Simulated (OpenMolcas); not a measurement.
# Ni⁴⁺ among point charges: CASSCF and CASPT2 levels and susceptibility, part 2 of 2

Aim: the splitting of the states of Ni⁴⁺ in the field of 2 point charges, its lowest levels with spin-orbit coupling and its magnetic susceptibility.

OpenMolcas 26.06; ANO-RCC-VTZP, DKH2, active space 6 electrons in 5 orbitals (3d), orbitals: per spin and parity. Surroundings: 2 point charges of -0.98 e arranged as a linear pair (D∞h), 1.97 Å from the ion. The steps go on from the part before.

### Step 7. CASPT2: IPEA 0.25, imaginary shift 0.1 (closed shells correlated: 3s 3p)

a.inp

```
>>> COPY JOB001 $Project.JobIph
&CASPT2
Multistate=5 1 2 3 4 5
NoMult
Frozen=2 3
IPEA=0.25
Imaginary=0.1
MaxIter=60
WThr=0.0 0.3 0.05
PrWF=0.5
NoMix
>>> COPY JOB002 $Project.JobIph
&CASPT2
Multistate=45 1 2 3 4 5 6 7 8 9 10 11 12 13 14 15 16 17 18 19 20 21 22
23 24 25 26 27 28 29 30 31 32 33 34 35 36 37 38 39 40 41 42 43 44 45
NoMult
Frozen=2 3
IPEA=0.25
Imaginary=0.1
MaxIter=60
WThr=0.0 0.3 0.05
PrWF=0.5
NoMix
>>> COPY JOB003 $Project.JobIph
&CASPT2
Multistate=50 1 2 3 4 5 6 7 8 9 10 11 12 13 14 15 16 17 18 19 20 21 22
23 24 25 26 27 28 29 30 31 32 33 34 35 36 37 38 39 40 41 42 43 44 45 46
47 48 49 50
NoMult
Frozen=2 3
IPEA=0.25
Imaginary=0.1
MaxIter=60
WThr=0.0 0.3 0.05
PrWF=0.5
NoMix
```

Launch:

```
OMP_NUM_THREADS=1 MOLCAS_MEM=1689 MOLCAS_PROJECT=a pymolcas a.inp > a.log
```

The log of the run:

```text
Orbital specifications:
      -----------------------

      Symmetry species                           1   2
                                                ag  au
      Frozen orbitals                            2   3
      Inactive orbitals                          1   3
      Active orbitals                            5   0
      Secondary orbitals                        22  23
      Deleted orbitals                           0   0
      Number of basis functions                 30  29
Type of calculation                        SS-CASPT2
      Fock operator                              state-specific
      IPEA shift                                 0.25
      Real shift                                 0.00
      Imaginary shift                            0.10
      The input orbitals will be transformed to quasi-canonical
Reference energy:       -1517.1774220620
      E2 (Non-variational):      -0.4561315409
      Shift correction:          -0.0000450106
      E2 (Variational):          -0.4561765515
      Total energy:           -1517.6335986135
      Residual norm:              0.0000004030
      Reference weight:           0.96110
      Contributions to the CASPT2 correlation energy
      Active & Virtual Only:         -0.1241144587
      One Inactive Excited:          -0.2334164520
      Two Inactive Excited:          -0.0986006302
Reference energy:       -1517.1774220620
      E2 (Non-variational):      -0.4561332074
      Shift correction:          -0.0000450129
      E2 (Variational):          -0.4561782204
      Total energy:           -1517.6336002824
      Residual norm:              0.0000004030
      Reference weight:           0.96110
      Contributions to the CASPT2 correlation energy
      Active & Virtual Only:         -0.1241159875
      One Inactive Excited:          -0.2334165897
      Two Inactive Excited:          -0.0986006302
::    CASPT2 Root  1     Total energy:  -1517.63359861
::    CASPT2 Root  2     Total energy:  -1517.63360028
::    CASPT2 Root  3     Total energy:  -1517.62025621
::    CASPT2 Root  4     Total energy:  -1517.62025621
::    CASPT2 Root  5     Total energy:  -1517.61336056
Orbital specifications:
      -----------------------

      Symmetry species                           1   2
                                                ag  au
      Frozen orbitals                            2   3
      Inactive orbitals                          1   3
      Active orbitals                            5   0
      Secondary orbitals                        22  23
      Deleted orbitals                           0   0
      Number of basis functions                 30  29
Type of calculation                        SS-CASPT2
      Fock operator                              state-specific
      IPEA shift                                 0.25
      Real shift                                 0.00
      Imaginary shift                            0.10
      The input orbitals will be transformed to quasi-canonical
Reference energy:       -1517.0399524761
      E2 (Non-variational):      -0.4642534470
      Shift correction:          -0.0000449306
      E2 (Variational):          -0.4642983776
      Total energy:           -1517.5042508537
      Residual norm:              0.0000001503
      Reference weight:           0.96046
      Contributions to the CASPT2 correlation energy
      Active & Virtual Only:         -0.1258913106
      One Inactive Excited:          -0.2461143348
      Two Inactive Excited:          -0.0922478015
Reference energy:       -1517.0396433063
      E2 (Non-variational):      -0.4646264345
      Shift correction:          -0.0000452868
      E2 (Variational):          -0.4646717213
      Total energy:           -1517.5043150276
      Residual norm:              0.0000001549
      Reference weight:           0.96035
      Contributions to the CASPT2 correlation energy
      Active & Virtual Only:         -0.1260218395
      One Inactive Excited:          -0.2461955065
      Two Inactive Excited:          -0.0924090885
::    CASPT2 Root  1     Total energy:  -1517.50425085
::    CASPT2 Root  2     Total energy:  -1517.50431503
::    CASPT2 Root  3     Total energy:  -1517.50431503
::    CASPT2 Root  4     Total energy:  -1517.50284078
::    CASPT2 Root  5     Total energy:  -1517.50279822
::    CASPT2 Root  6     Total energy:  -1517.50374103
::    CASPT2 Root  7     Total energy:  -1517.50374108
::    CASPT2 Root  8     Total energy:  -1517.50120747
::    CASPT2 Root  9     Total energy:  -1517.50122141
::    CASPT2 Root 10     Total energy:  -1517.49708153
::    CASPT2 Root 11     Total energy:  -1517.49708150
::    CASPT2 Root 12     Total energy:  -1517.50281388
::    CASPT2 Root 13     Total energy:  -1517.50140790
::    CASPT2 Root 14     Total energy:  -1517.50140790
::    CASPT2 Root 15     Total energy:  -1517.49278049
::    CASPT2 Root 16     Total energy:  -1517.49278036
::    CASPT2 Root 17     Total energy:  -1517.49131750
::    CASPT2 Root 18     Total energy:  -1517.49129618
::    CASPT2 Root 19     Total energy:  -1517.49033615
::    CASPT2 Root 20     Total energy:  -1517.49033615
::    CASPT2 Root 21     Total energy:  -1517.48939797
::    CASPT2 Root 22     Total energy:  -1517.47329467
::    CASPT2 Root 23     Total energy:  -1517.47291297
::    CASPT2 Root 24     Total energy:  -1517.47291297
::    CASPT2 Root 25     Total energy:  -1517.47224102
::    CASPT2 Root 26     Total energy:  -1517.47224293
::    CASPT2 Root 27     Total energy:  -1517.47154318
::    CASPT2 Root 28     Total energy:  -1517.47154374
::    CASPT2 Root 29     Total energy:  -1517.47027290
::    CASPT2 Root 30     Total energy:  -1517.47030481
Orbital specifications:
      -----------------------

      Symmetry species                           1   2
                                                ag  au
      Frozen orbitals                            2   3
      Inactive orbitals                          1   3
      Active orbitals                            5   0
      Secondary orbitals                        22  23
      Deleted orbitals                           0   0
      Number of basis functions                 30  29
Type of calculation                        SS-CASPT2
      Fock operator                              state-specific
      IPEA shift                                 0.25
      Real shift                                 0.00
      Imaginary shift                            0.10
      The input orbitals will be transformed to quasi-canonical
Reference energy:       -1516.9762220649
      E2 (Non-variational):      -0.4674539892
      Shift correction:          -0.0000458001
      E2 (Variational):          -0.4674997893
      Total energy:           -1517.4437218541
      Residual norm:              0.0000001106
      Reference weight:           0.96013
      Contributions to the CASPT2 correlation energy
      Active & Virtual Only:         -0.1269607696
      One Inactive Excited:          -0.2506553671
      Two Inactive Excited:          -0.0898378525
Reference energy:       -1516.9758453692
      E2 (Non-variational):      -0.4675149997
      Shift correction:          -0.0000457431
      E2 (Variational):          -0.4675607428
      Total energy:           -1517.4434061120
      Residual norm:              0.0000001132
      Reference weight:           0.96013
      Contributions to the CASPT2 correlation energy
      Active & Virtual Only:         -0.1268341375
      One Inactive Excited:          -0.2509839031
      Two Inactive Excited:          -0.0896969591
::    CASPT2 Root  1     Total energy:  -1517.44372185
::    CASPT2 Root  2     Total energy:  -1517.44340611
::    CASPT2 Root  3     Total energy:  -1517.44340611
::    CASPT2 Root  4     Total energy:  -1517.44106613
::    CASPT2 Root  5     Total energy:  -1517.44106861
::    CASPT2 Root  6     Total energy:  -1517.44059225
::    CASPT2 Root  7     Total energy:  -1517.44059394
::    CASPT2 Root  8     Total energy:  -1517.43664248
::    CASPT2 Root  9     Total energy:  -1517.43665334
::    CASPT2 Root 10     Total energy:  -1517.43313753
::    CASPT2 Root 11     Total energy:  -1517.43313746
::    CASPT2 Root 12     Total energy:  -1517.43836122
::    CASPT2 Root 13     Total energy:  -1517.43835407
::    CASPT2 Root 14     Total energy:  -1517.42553544
::    CASPT2 Root 15     Total energy:  -1517.42553544
::    CASPT2 Root 16     Total energy:  -1517.43220193
::    CASPT2 Root 17     Total energy:  -1517.43219983
::    CASPT2 Root 18     Total energy:  -1517.42945838
::    CASPT2 Root 19     Total energy:  -1517.42945362
::    CASPT2 Root 20     Total energy:  -1517.43163759
::    CASPT2 Root 21     Total energy:  -1517.43163759
::    CASPT2 Root 22     Total energy:  -1517.43133504
::    CASPT2 Root 23     Total energy:  -1517.41480173
::    CASPT2 Root 24     Total energy:  -1517.40509291
::    CASPT2 Root 25     Total energy:  -1517.40509292
::    CASPT2 Root 26     Total energy:  -1517.39907040
::    CASPT2 Root 27     Total energy:  -1517.39869235
::    CASPT2 Root 28     Total energy:  -1517.39869236
::    CASPT2 Root 29     Total energy:  -1517.36941926
::    CASPT2 Root 30     Total energy:  -1517.36520294
```

This run took 12 s in all on 1 thread of Arm Neoverse V1, shared host.

SS-CASPT2: lowest energy less the reference's lowest, -0.4562 hartree; reference weights 0.950 to 0.961.

Spin-free states, with their symmetry labels:

| state | degeneracy | E (cm-1) | free-ion L (%) |
| --- | --- | --- | --- |
| 5Delta | 2 | 0 | D (100) |
| 5Pi | 2 | 2929 | D (100) |
| 5Sigma | 1 | 4442 | D (100) |
| 3Pi | 2 | 28375 | H (98) |
| 3Sigma | 1 | 28389 | H (99) |
| 3Phi | 2 | 28501 | H (91) |
| 3Delta | 2 | 28703 | H (95) |
| 3Sigma | 1 | 28704 | P (75) |
| 3Pi | 2 | 29013 | P (80) |
| 3Gamma | 2 | 29055 | H (93) |
| 3H | 2 | 29962 | H (100) |
| 3Phi | 2 | 30906 | F (95) |
| 3Delta | 2 | 31230 | F (96) |
| 3Pi | 2 | 31443 | F (78) |
| 3Sigma | 1 | 31649 | F (74) |
| 3Sigma | 1 | 35183 | G (96) |
| 3Pi | 2 | 35267 | G (96) |
| 3Delta | 2 | 35414 | G (96) |
| 3Phi | 2 | 35567 | G (93) |
| 3Gamma | 2 | 35843 | G (93) |
| 1Sigma | 1 | 41673 | I (95) |
| 1Pi | 2 | 41743 | I (96) |
| 1Delta | 2 | 42256 | I (97) |
| 1Phi | 2 | 42360 | I (99) |

With spin-orbit coupling:

```tsv
E (cm-1)	Degeneracy	2S+1	g
0	2	5	0.00 0.00 12.00
360	2	5	0.00 0.00 8.04
740	2	5	0.00 0.00 4.07
1130	2	5	0.00 0.00 0.08
1540	1	5	
1550	1	5	
3410	2	5	0.00 0.00 9.97
3490	2	5	0.00 0.00 6.08
3540	2	5	0.00 0.00 2.72
3560	1	5	
4030	1	5	
4080	2	5	0.00 0.00 5.21
5410	2	5	0.00 0.00 7.86
5620	2	5	0.00 0.00 4.00
5670	1	5	
28500	1	3	
28580	2	3	0.00 0.00 3.07
28750	2	3	0.00 0.00 9.99
28830	1	3	
28830	2	3	0.00 0.00 5.74
28840	2	3	0.00 0.00 2.85
28900	2	3	0.00 0.00 5.92
29020	2	3	0.00 0.00 7.49
29320	2	3	0.00 0.00 6.56
```

Powder χT (cm³ K/mol): 4.51 at 2 K, 4.53 at 5 K, 4.55 at 10 K, 4.59 at 20 K, 4.72 at 50 K, 4.93 at 100 K, 5.07 at 150 K, 5.15 at 200 K, 5.19 at 250 K, 5.20 at 300 K.

### Step 8. The methods side by side

A. CASSCF
B. SS-CASPT2, IPEA 0.25, imaginary shift 0.1 (closed shells correlated: 3s 3p)

| method | ground state | first state of that spin (cm-1) | first gap with spin-orbit (cm-1) | χT at 300 K |
| --- | --- | --- | --- | --- |
| A | 5Delta | 5Pi 2867 | 361.0 | 5.21 |
| B | 5Delta | 5Pi 2929 | 363.7 | 5.20 |

### Step 9. Outcome

This closing draws on all 2 parts.

```
                                            quantity                                                                        value
                                              method  SS-CASPT2, IPEA 0.25, imaginary shift 0.1 (closed shells correlated: 3s 3p)
                              spin-free ground state                                           5Delta, 2-fold in its orbital part
first state of the same spin within the active space                                                             5Pi at 2930 cm⁻¹
                                        lowest level                                                2-fold, g = 0.00, 0.00, 12.00
                                          next level                                                                   363.7 cm⁻¹
                                         χT at 300 K                                                               5.20 cm³ K/mol
                           effective moment at 300 K                                                                      6.45 μB
```

Cost by method:

| method | time of its own steps | time with the reference |
| --- | --- | --- |
| A. CASSCF | 26 s | 26 s |
| B. SS-CASPT2, IPEA 0.25, imaginary shift 0.1, +3s 3p | 12 s | 39 s |

Times are of one thread on a shared host.

The spin-free ground state (5Delta) comes to 100 % from free-ion D terms and keeps the highest spin of the shell. χT at 300 K is 5.20, against 3.01 cm³ K/mol for the spin alone, so orbital moment adds to it. An active space of the d shell alone favours high spin; real ions in strong fields can be low spin. The field of point charges can differ much from that of real complexes. With metal d orbitals alone active, the gaps between spin states are rough; where two lie within a few thousand cm-1, their order is open. This is an electrostatic model: the charges have no orbitals.
